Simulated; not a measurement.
**BGe (doublet): wave-function methods side by side at distance Ge1–B2 = 3.594 Å, cc-pVDZ**

Aim: climb from Hartree-Fock through coupled cluster and multireference methods for BGe (doublet) at one geometry and basis, and see what each rung misses.

Computed with an electronic-structure code, Gaussian basis. Level: cc-pVDZ, core rule «outside noble gas», up to 15 orbitals frozen.

Plan: UHF; CCSD(T) on ROHF; CCSD(T) on UHF; BCCD(T) on ROHF; CISD; CCSDT(Q) on ROHF; CCSDT(Q) on UHF; CASSCF and MRCISD+Q, 3 electrons in 3 orbitals; CASSCF and NEVPT2, 3 electrons in 3 orbitals; CASSCF and MRCISD+Q, 7 electrons in 8 orbitals; CASSCF and NEVPT2, 7 electrons in 8 orbitals; Full CI.

22 further runs of the same task are left out: 3 for a known fault of the program, 15 that didn't finish, 4 set aside as unsound or not needed.

**1. The system**

The geometry derives from a PBE0/def2-TZVP stationary point (not a proven minimum). One bond is set to the value named and the two fragments are kept rigid. No spin-orbit coupling is included. The filled d shell of Ge may be among the frozen orbitals whatever the setting's name suggests; the logs give the count.

2 atoms, charge 0, spin multiplicity 2.

Atoms are counted from 1 here; the program's logs count them from 0.

No contacts short enough for the rule that draws bonds.

In the tables R marks a restricted open-shell determinant and U an unrestricted one; 'pair' is the active space of 3 electrons in 3 orbitals; 'valence' is the active space of 7 electrons in 8 orbitals; energies count from the table's Hartree-Fock row.

**2. UHF**

in.yaml

```yaml
crystal:
  periodic: [false, false, false]
  atoms:
    - {symbol: Ge, position_ang: [0.000000, 0.000000, 0.000000]}
    - {symbol: B, position_ang: [0.000000, 0.000000, 3.594000]}
basis:
  gaussian: {orbitals: cc-pVDZ}
magnetization: {spin_polarized: true, initial_magnetization: 1}
hamiltonian: {xc: hf}
output: {orbitals: {seedname: orbitals}}
```

On the command line:

```sh
$ dft run in.yaml --threads 1 --pin off --events-out ev --progress --plain --max-ram 2393MiB
```

Standard output:

```text
Functional definition: HF
  name "HF"
  cite "Fock, Z. Phys. 61, 126 (1930) doi:10.1007/BF01340294"
  parent pbe
  exchange = exact_x
  correlation = 0
462 factors; integrals over basis functions are off by at most 4.4e-4 eV
mean field evaluation 1: about -57136.2148 eV, gradient 7.0e0 eV
mean field evaluation 2: about -57136.2217 eV, gradient 7.0e0 eV
mean field evaluation 4: about -57137.4193 eV, gradient 1.9e0 eV
mean field evaluation 8: about -57137.4755 eV, gradient 1.6e-1 eV
mean field evaluation 16: about -57139.0214 eV, gradient 2.6e-2 eV
mean field evaluation 32: about -57139.0217 eV, gradient 1.2e-1 eV
mean field evaluation 64: about -57139.0426 eV, gradient 2.3e-2 eV
mean field evaluation 96: about -57139.1695 eV, gradient 1.2e-2 eV
mean field evaluation 128: about -57139.1404 eV, gradient 1.0e-1 eV
mean field evaluation 160: about -57139.0773 eV, gradient 2.0e-1 eV
mean field evaluation 192: about -57132.7007 eV, gradient 9.0e0 eV
mean field evaluation 224: about -57139.0707 eV, gradient 5.4e-2 eV
mean field evaluation 256: about -57138.5981 eV, gradient 3.8e-1 eV
mean field evaluation 288: about -57137.4495 eV, gradient 6.8e0 eV
mean field evaluation 320: about -57139.0705 eV, gradient 5.3e-2 eV
mean field evaluation 352: about -57138.6847 eV, gradient 3.7e-1 eV
mean field evaluation 384: about -57139.1645 eV, gradient 1.7e-1 eV
mean field evaluation 416: about -57137.5307 eV, gradient 4.6e-1 eV
mean field -57139.16955157 eV, -2099.8257507001 hartree, gradient 5.1e-6 eV, S^2 1.770273; 9 other end points of the search recorded, 0 dependent functions left out
reference -57139.16955157 eV, -2099.8257507001 hartree; 19, 18 occupied and 22, 23 virtual orbitals, 462 factors
Total energy: -57139.16955157 eV, -2099.8257507001 hartree
```

It took 3.7 s on 1 thread of Arm Neoverse V2, shared host.

From the report: ⟨S²⟩ of the determinant 1.770 (pure doublet: 0.75). The determinant is far from a pure spin state, so its energy mixes those of several spin states (harmless only where they are near-degenerate, as at dissociation).

**3. CCSD(T) on ROHF**

in.yaml

```yaml
crystal:
  periodic: [false, false, false]
  atoms:
    - {symbol: Ge, position_ang: [0.000000, 0.000000, 0.000000]}
    - {symbol: B, position_ang: [0.000000, 0.000000, 3.594000]}
basis:
  gaussian: {orbitals: cc-pVDZ}
magnetization: {spin_polarized: false, initial_magnetization: 1}
correlation: {method: ccsd_t, electrons: outside_noble_gas}
```

Launched as before.

Standard output, cut to the lines that bear on the results:

```text
Functional definition: HF
  name "HF"
  cite "Fock, Z. Phys. 61, 126 (1930) doi:10.1007/BF01340294"
  parent pbe
[...]
462 factors; integrals over basis functions are off by at most 4.4e-4 eV
[...]
mean field -57137.44826583 eV, -2099.7624946159 hartree, gradient 2.6e-6 eV, S^2 0.750000; 24 other end points of the search recorded, 0 dependent functions left out
[...]
determinant -57137.44826583 eV, -2099.7624946159 hartree, with singles and doubles -57141.24217412 eV, -2099.9019181737 hartree
determinant -57137.40085981 eV, -2099.7607524766 hartree, with singles and doubles -57141.21460168 eV, -2099.9009049055 hartree
determinant -57137.39340927 eV, -2099.7604786745 hartree, with singles and doubles -57142.10268701 eV, -2099.9335414391 hartree
determinant -57137.39340927 eV, -2099.7604786745 hartree, with singles and doubles -57142.10268818 eV, -2099.9335414822 hartree
[...]
determinant -57134.58227897 eV, -2099.6571715412 hartree, with singles and doubles -57140.58328129 eV, -2099.8777043091 hartree
determinant -57137.39340927 eV, -2099.7604786745 hartree, with singles and doubles -57142.15405421 eV, -2099.9354291492 hartree
determinant -57137.39340927 eV, -2099.7604786745 hartree, with singles and doubles -57142.15406336 eV, -2099.9354294854 hartree
unrestricted determinant -57139.16955157 eV, -2099.8257507001 hartree, S^2 1.7703
15 core orbitals not correlated: weight in the atoms' cores, before any rotation towards them, 1.000 or more for the frozen orbitals, at most 0.000 for the correlated occupied ones
reference -57137.39340927 eV, -2099.7604786745 hartree; 4, 3 occupied and 22, 23 virtual orbitals, 462 factors
second order -3.13797121 eV of doubles, -0.05713551 eV of singles
cycle   1  -4.76064481 eV  change    1.3e-7 eV  update   4.4e-6
perturbative correction -0.24671035 eV, -0.0090664380 hartree
WARN: these amplitudes may be one of several solutions (largest doubles amplitude 0.35, level shift 1.25 eV)
Total energy: -57142.40076443 eV, -2099.9444955825 hartree
```

It took 18 s on 1 thread of Arm Neoverse V2, shared host.

From the report: correlation -5.0074 eV; T1 0.111; largest double amplitude 0.35. The report flags that the cluster equations may have other roots.

**4. CCSD(T) on UHF**

Changes to in.yaml since step 3:

```diff
@@ -7,3 +7,3 @@
   gaussian: {orbitals: cc-pVDZ}
-magnetization: {spin_polarized: false, initial_magnetization: 1}
+magnetization: {spin_polarized: true, initial_magnetization: 1}
 correlation: {method: ccsd_t, electrons: outside_noble_gas}
```

Same command.

Standard output, cut to the lines that bear on the results:

```text
Functional definition: HF
  name "HF"
  cite "Fock, Z. Phys. 61, 126 (1930) doi:10.1007/BF01340294"
  parent pbe
[...]
462 factors; integrals over basis functions are off by at most 4.4e-4 eV
[...]
mean field -57139.16955157 eV, -2099.8257507001 hartree, gradient 4.1e-8 eV, S^2 1.770273; 39 other end points of the search recorded, 0 dependent functions left out
determinant -57139.16955157 eV, -2099.8257507001 hartree, with singles and doubles -57142.33601698 eV, -2099.9421161577 hartree
determinant -57139.07100038 eV, -2099.8221290105 hartree, with singles and doubles -57142.24041802 eV, -2099.9386029607 hartree
determinant -57139.04311445 eV, -2099.8211042216 hartree, with singles and doubles -57142.21309200 eV, -2099.9375987477 hartree
determinant -57139.03355792 eV, -2099.8207530256 hartree, with singles and doubles -57142.19590980 eV, -2099.9369673135 hartree
[...]
determinant -57138.64377909 eV, -2099.8064289177 hartree, with singles and doubles -57141.85464229 eV, -2099.9244259638 hartree
determinant -57138.62195329 eV, -2099.8056268343 hartree, with singles and doubles -57141.83024469 eV, -2099.9235293688 hartree
determinant -57137.47615457 eV, -2099.7635195080 hartree, with singles and doubles -57142.08125966 eV, -2099.9327539986 hartree
15 core orbitals not correlated: weight in the atoms' cores, before any rotation towards them, 1.000 or more for the frozen orbitals, at most 0.000 for the correlated occupied ones
reference -57139.16955157 eV, -2099.8257507001 hartree; 4, 3 occupied and 22, 23 virtual orbitals, 462 factors
second order -2.12793186 eV of doubles, -0.00000000 eV of singles
cycle   1  -3.16769165 eV  change   -1.4e-8 eV  update   4.1e-6
perturbative correction -0.05531186 eV, -0.0020326732 hartree
WARN: the results are in doubt because among natural orbitals the method converges to other amplitudes
Total energy: -57142.39255508 eV, -2099.9441938945 hartree
In doubt: among natural orbitals the method converges to other amplitudes
```

Run time: 28 s. Hardware: 1 thread of Arm Neoverse V2, shared host.

From the report: ⟨S²⟩ of the determinant 1.770 (pure doublet: 0.75); correlation -3.2230 eV; T1 0.016; largest double amplitude 0.12. The determinant is far from a pure spin state, so its energy mixes those of several spin states (harmless only where they are near-degenerate, as at dissociation). Mind the lines of doubt at the end of the log.

**5. BCCD(T) on ROHF**

in.yaml

```yaml
crystal:
  periodic: [false, false, false]
  atoms:
    - {symbol: Ge, position_ang: [0.000000, 0.000000, 0.000000]}
    - {symbol: B, position_ang: [0.000000, 0.000000, 3.594000]}
basis:
  gaussian: {orbitals: cc-pVDZ}
magnetization: {spin_polarized: false, initial_magnetization: 1}
correlation: {method: bccd_t, electrons: outside_noble_gas}
```

The command is unchanged.

Standard output, cut to the lines that bear on the results:

```text
Functional definition: HF
  name "HF"
  cite "Fock, Z. Phys. 61, 126 (1930) doi:10.1007/BF01340294"
  parent pbe
[...]
462 factors; integrals over basis functions are off by at most 4.4e-4 eV
[...]
mean field -57137.44826583 eV, -2099.7624946159 hartree, gradient 2.6e-6 eV, S^2 0.750000; 24 other end points of the search recorded, 0 dependent functions left out
[...]
determinant -57137.44826583 eV, -2099.7624946159 hartree, with singles and doubles -57141.24217412 eV, -2099.9019181737 hartree
determinant -57137.40085981 eV, -2099.7607524766 hartree, with singles and doubles -57141.21460168 eV, -2099.9009049055 hartree
determinant -57137.39340927 eV, -2099.7604786745 hartree, with singles and doubles -57142.10268701 eV, -2099.9335414391 hartree
determinant -57137.39340927 eV, -2099.7604786745 hartree, with singles and doubles -57142.10268818 eV, -2099.9335414822 hartree
[...]
determinant -57137.39340927 eV, -2099.7604786745 hartree, with singles and doubles -57142.15405421 eV, -2099.9354291492 hartree
determinant -57137.39340927 eV, -2099.7604786745 hartree, with singles and doubles -57142.15406336 eV, -2099.9354294854 hartree
unrestricted determinant -57139.16955157 eV, -2099.8257507001 hartree, S^2 1.7703
15 core orbitals not correlated: weight in the atoms' cores, before any rotation towards them, 1.000 or more for the frozen orbitals, at most 0.000 for the correlated occupied ones
reference -57137.39340927 eV, -2099.7604786745 hartree; 4, 3 occupied and 22, 23 virtual orbitals, 462 factors
second order -3.13797121 eV of doubles, -0.05713551 eV of singles
cycle   1  -4.85375245 eV  change   -9.3e-2 eV  update   4.8e-2
[...]
cycle  19  -4.87066459 eV  change    6.1e-6 eV  update   5.5e-6
perturbative correction -0.08227593 eV, -0.0030235845 hartree
WARN: these amplitudes may be one of several solutions (largest doubles amplitude 0.15, level shift 1.25 eV)
Total energy: -57142.34634979 eV, -2099.9424958813 hartree
```

Run time: 20 s. Hardware: 1 thread of Arm Neoverse V2, shared host.

From the report: correlation -4.9529 eV; largest double amplitude 0.15. The report flags that the cluster equations may have other roots.

**6. CISD**

Changes to in.yaml since step 5:

```diff
@@ -8,2 +8,2 @@
 magnetization: {spin_polarized: false, initial_magnetization: 1}
-correlation: {method: bccd_t, electrons: outside_noble_gas}
+correlation: {active_space: {ras: {orbitals: [3, 1, 22], electrons: 7, max_holes: 2, max_particles: 2}, fixed_orbitals: true}}
```

Launched as before.

Standard output, cut to the lines that bear on the results:

```text
Functional definition: HF
  name "HF"
  cite "Fock, Z. Phys. 61, 126 (1930) doi:10.1007/BF01340294"
  parent pbe
[...]
462 factors; integrals over basis functions are off by at most 4.4e-4 eV
[...]
mean field -57137.44826583 eV, -2099.7624946159 hartree, gradient 2.6e-6 eV, S^2 0.750000; 18 other end points of the search recorded, 0 dependent functions left out
reference -57137.44826583 eV, -2099.7624946159 hartree; 19, 18 occupied and 22, 23 virtual orbitals, 462 factors
state -57140.86692039 eV, -2099.8881278536 hartree
Total energy: -57140.86692039 eV, -2099.8881278536 hartree
```

Wall time 3.4 s (1 thread of Arm Neoverse V2, shared host).

From the report: 3,202 determinants.

**7. CCSDT(Q) on ROHF**

Changes to in.yaml since step 6:

```diff
@@ -8,2 +8,2 @@
 magnetization: {spin_polarized: false, initial_magnetization: 1}
-correlation: {active_space: {ras: {orbitals: [3, 1, 22], electrons: 7, max_holes: 2, max_particles: 2}, fixed_orbitals: true}}
+correlation: {method: ccsdt_q, electrons: outside_noble_gas}
```

Same command.

Standard output, cut to the lines that bear on the results:

```text
Functional definition: HF
  name "HF"
  cite "Fock, Z. Phys. 61, 126 (1930) doi:10.1007/BF01340294"
  parent pbe
[...]
755 factors; integrals over basis functions are off by at most 1.9e-7 eV
[...]
mean field -57137.44828144 eV, -2099.7624951894 hartree, gradient 2.0e-6 eV, S^2 0.750000; 24 other end points of the search recorded, 0 dependent functions left out
[...]
determinant -57137.44828144 eV, -2099.7624951894 hartree, with singles and doubles -57141.24218712 eV, -2099.9019186518 hartree
determinant -57137.40087434 eV, -2099.7607530105 hartree, with singles and doubles -57141.21461985 eV, -2099.9009055731 hartree
determinant -57137.39341432 eV, -2099.7604788602 hartree, with singles and doubles -57142.10269909 eV, -2099.9335418834 hartree
determinant -57137.29307542 eV, -2099.7567914734 hartree, with singles and doubles -57141.10366395 eV, -2099.8968280191 hartree
[...]
determinant -57134.58225109 eV, -2099.6571705167 hartree, with singles and doubles -57140.58328434 eV, -2099.8777044209 hartree
determinant -57137.39341432 eV, -2099.7604788602 hartree, with singles and doubles -57142.15406366 eV, -2099.9354294965 hartree
unrestricted determinant -57139.16956091 eV, -2099.8257510432 hartree, S^2 1.7703
15 core orbitals not correlated: weight in the atoms' cores, before any rotation towards them, 1.000 or more for the frozen orbitals, at most 0.000 for the correlated occupied ones
reference -57137.39341432 eV, -2099.7604788602 hartree; 4, 3 occupied and 22, 23 virtual orbitals, 755 factors
second order -3.13798675 eV of doubles, -0.05713524 eV of singles
cycle   1  -4.76064704 eV  change    2.3e-6 eV  update   6.2e-2
[...]
cycle  42  -5.06196547 eV  change    1.2e-7 eV  update   6.0e-7
perturbative correction -0.01887326 eV, -0.0006935796 hartree
WARN: these amplitudes may be one of several solutions (largest doubles amplitude 0.46, level shift 1.25 eV)
Total energy: -57142.47425305 eV, -2099.9471962395 hartree
```

It took 28 s on 1 thread of Arm Neoverse V2, shared host.

From the report: correlation -5.0808 eV; T1 0.067; largest double amplitude 0.46. The report flags that the cluster equations may have other roots.

**8. CCSDT(Q) on UHF**

Changes to in.yaml since step 7:

```diff
@@ -7,3 +7,3 @@
   gaussian: {orbitals: cc-pVDZ}
-magnetization: {spin_polarized: false, initial_magnetization: 1}
+magnetization: {spin_polarized: true, initial_magnetization: 1}
 correlation: {method: ccsdt_q, electrons: outside_noble_gas}
```

Launched as before.

Standard output, cut to the lines that bear on the results:

```text
Functional definition: HF
  name "HF"
  cite "Fock, Z. Phys. 61, 126 (1930) doi:10.1007/BF01340294"
  parent pbe
[...]
755 factors; integrals over basis functions are off by at most 1.9e-7 eV
[...]
mean field -57139.16956091 eV, -2099.8257510432 hartree, gradient 2.0e-6 eV, S^2 1.770273; 38 other end points of the search recorded, 0 dependent functions left out
determinant -57139.16956091 eV, -2099.8257510432 hartree, with singles and doubles -57142.33602716 eV, -2099.9421165316 hartree
determinant -57139.07100680 eV, -2099.8221292465 hartree, with singles and doubles -57142.24042750 eV, -2099.9386033090 hartree
determinant -57139.04312069 eV, -2099.8211044509 hartree, with singles and doubles -57142.21310059 eV, -2099.9375990636 hartree
determinant -57139.03356913 eV, -2099.8207534376 hartree, with singles and doubles -57142.19592164 eV, -2099.9369677488 hartree
[...]
determinant -57138.62198499 eV, -2099.8056279995 hartree, with singles and doubles -57141.83028968 eV, -2099.9235310222 hartree
determinant -57137.47615983 eV, -2099.7635197015 hartree, with singles and doubles -57142.08126970 eV, -2099.9327543678 hartree
15 core orbitals not correlated: weight in the atoms' cores, before any rotation towards them, 1.000 or more for the frozen orbitals, at most 0.000 for the correlated occupied ones
reference -57139.16956091 eV, -2099.8257510432 hartree; 4, 3 occupied and 22, 23 virtual orbitals, 755 factors
second order -2.12793326 eV of doubles, -0.00000000 eV of singles
cycle   1  -2.77469992 eV  change   -6.5e-1 eV  update   8.2e-2
[...]
cycle 105  -3.32413637 eV  change    2.4e-7 eV  update   6.8e-7
perturbative correction -0.06034773 eV, -0.0022177382 hartree
WARN: the results are in doubt because among natural orbitals the method converges to other amplitudes
Total energy: -57142.55404501 eV, -2099.9501285397 hartree
In doubt: among natural orbitals the method converges to other amplitudes
```

Wall time 37 s (1 thread of Arm Neoverse V2, shared host).

From the report: ⟨S²⟩ of the determinant 1.770 (pure doublet: 0.75); correlation -3.3845 eV; T1 0.044; largest double amplitude 0.36. The determinant is far from a pure spin state, so its energy mixes those of several spin states (harmless only where they are near-degenerate, as at dissociation). Mind the lines of doubt at the end of the log.

**9. CASSCF and MRCISD+Q, 3 electrons in 3 orbitals**

in.yaml

```yaml
crystal:
  periodic: [false, false, false]
  atoms:
    - {symbol: Ge, position_ang: [0.000000, 0.000000, 0.000000]}
    - {symbol: B, position_ang: [0.000000, 0.000000, 3.594000]}
basis:
  gaussian: {orbitals: cc-pVDZ}
magnetization: {spin_polarized: false, initial_magnetization: 1}
correlation: {method: fic_mrcisd_q, electrons: outside_noble_gas, active_space: {window: {electrons: 3, orbitals: 3}}}
```

Same command.

Standard output, cut to the lines that bear on the results:

```text
Functional definition: HF
  name "HF"
  cite "Fock, Z. Phys. 61, 126 (1930) doi:10.1007/BF01340294"
  parent pbe
[...]
462 factors; integrals over basis functions are off by at most 4.4e-4 eV
[...]
mean field -57137.44826583 eV, -2099.7624946159 hartree, gradient 2.6e-6 eV, S^2 0.750000; 18 other end points of the search recorded, 0 dependent functions left out
reference -57137.44826583 eV, -2099.7624946159 hartree; 19, 18 occupied and 22, 23 virtual orbitals, 462 factors
state -57139.01585656 eV, -2099.8201025125 hartree
contracted CI cycle   1: correlation 0.00000000 eV, 0.0000000000 hartree, residual 1.01e1 eV
contracted CI cycle   2: correlation -3.03923781 eV, -0.1116899293 hartree, residual 1.85e0 eV
contracted CI cycle   3: correlation -3.16334126 eV, -0.1162506469 hartree, residual 5.42e-1 eV
contracted CI cycle   4: correlation -3.17255588 eV, -0.1165892781 hartree, residual 1.68e-1 eV
[...]
contracted CI cycle  11: correlation -3.90952754 eV, -0.1436724871 hartree, residual 5.28e-3 eV
contracted CI cycle  12: correlation -3.90952876 eV, -0.1436725319 hartree, residual 3.13e-3 eV
contracted CI cycle  13: correlation -3.90952911 eV, -0.1436725450 hartree, residual 1.43e-3 eV
contracted CI cycle  14: correlation -3.90952919 eV, -0.1436725476 hartree, residual 6.19e-4 eV
contracted CI cycle  15: correlation -3.90952920 eV, -0.1436725481 hartree, residual 2.72e-4 eV
state -57137.75367662 eV, -2099.7737182552 hartree; corrected -57142.60361824 eV, -2099.9519503224 hartree
state -57137.75367662 eV, -2099.7737182552 hartree; corrected -57142.60361824 eV, -2099.9519503224 hartree
the orbitals are reached from a further start. From the first start the search ends at -57139.01584784 eV, -2099.8201021920 hartree
WARN: the results are in doubt because another end's mean lies 1.262 eV lower, and its corrected mean 0.046 eV higher
Total energy: -57142.60361824 eV, -2099.9519503224 hartree
In doubt: another end's mean lies 1.262 eV lower, and its corrected mean 0.046 eV higher
```

It took 8.5 s on 1 thread of Arm Neoverse V2, shared host.

From the report: 4 determinants; active occupations 1.96, 1.00, 0.04. The program marks this result as in doubt; its last lines say why.

**10. CASSCF and NEVPT2, 3 electrons in 3 orbitals**

Changes to in.yaml since step 9:

```diff
@@ -8,2 +8,2 @@
 magnetization: {spin_polarized: false, initial_magnetization: 1}
-correlation: {method: fic_mrcisd_q, electrons: outside_noble_gas, active_space: {window: {electrons: 3, orbitals: 3}}}
+correlation: {method: sc_nevpt2, electrons: outside_noble_gas, active_space: {window: {electrons: 3, orbitals: 3}}}
```

Launched as before.

Standard output, cut to the lines that bear on the results:

```text
Functional definition: HF
  name "HF"
  cite "Fock, Z. Phys. 61, 126 (1930) doi:10.1007/BF01340294"
  parent pbe
[...]
462 factors; integrals over basis functions are off by at most 4.4e-4 eV
[...]
mean field -57137.44826583 eV, -2099.7624946159 hartree, gradient 2.6e-6 eV, S^2 0.750000; 18 other end points of the search recorded, 0 dependent functions left out
reference -57137.44826583 eV, -2099.7624946159 hartree; 19, 18 occupied and 22, 23 virtual orbitals, 462 factors
state -57139.01585656 eV, -2099.8201025125 hartree
state -57139.01585656 eV, -2099.8201025125 hartree; corrected -57141.39357008 eV, -2099.9074818727 hartree
state -57137.75367662 eV, -2099.7737182552 hartree
state -57137.75367662 eV, -2099.7737182552 hartree; corrected -57140.57346943 eV, -2099.8773437298 hartree
state -57139.01585656 eV, -2099.8201025125 hartree; corrected -57141.39357008 eV, -2099.9074818727 hartree
Total energy: -57141.39357008 eV, -2099.9074818727 hartree
```

Run time: 8.5 s. Hardware: 1 thread of Arm Neoverse V2, shared host.

From the report: 5 determinants; active occupations 1.52, 1.00, 0.48.

[end of part 1 of 2]
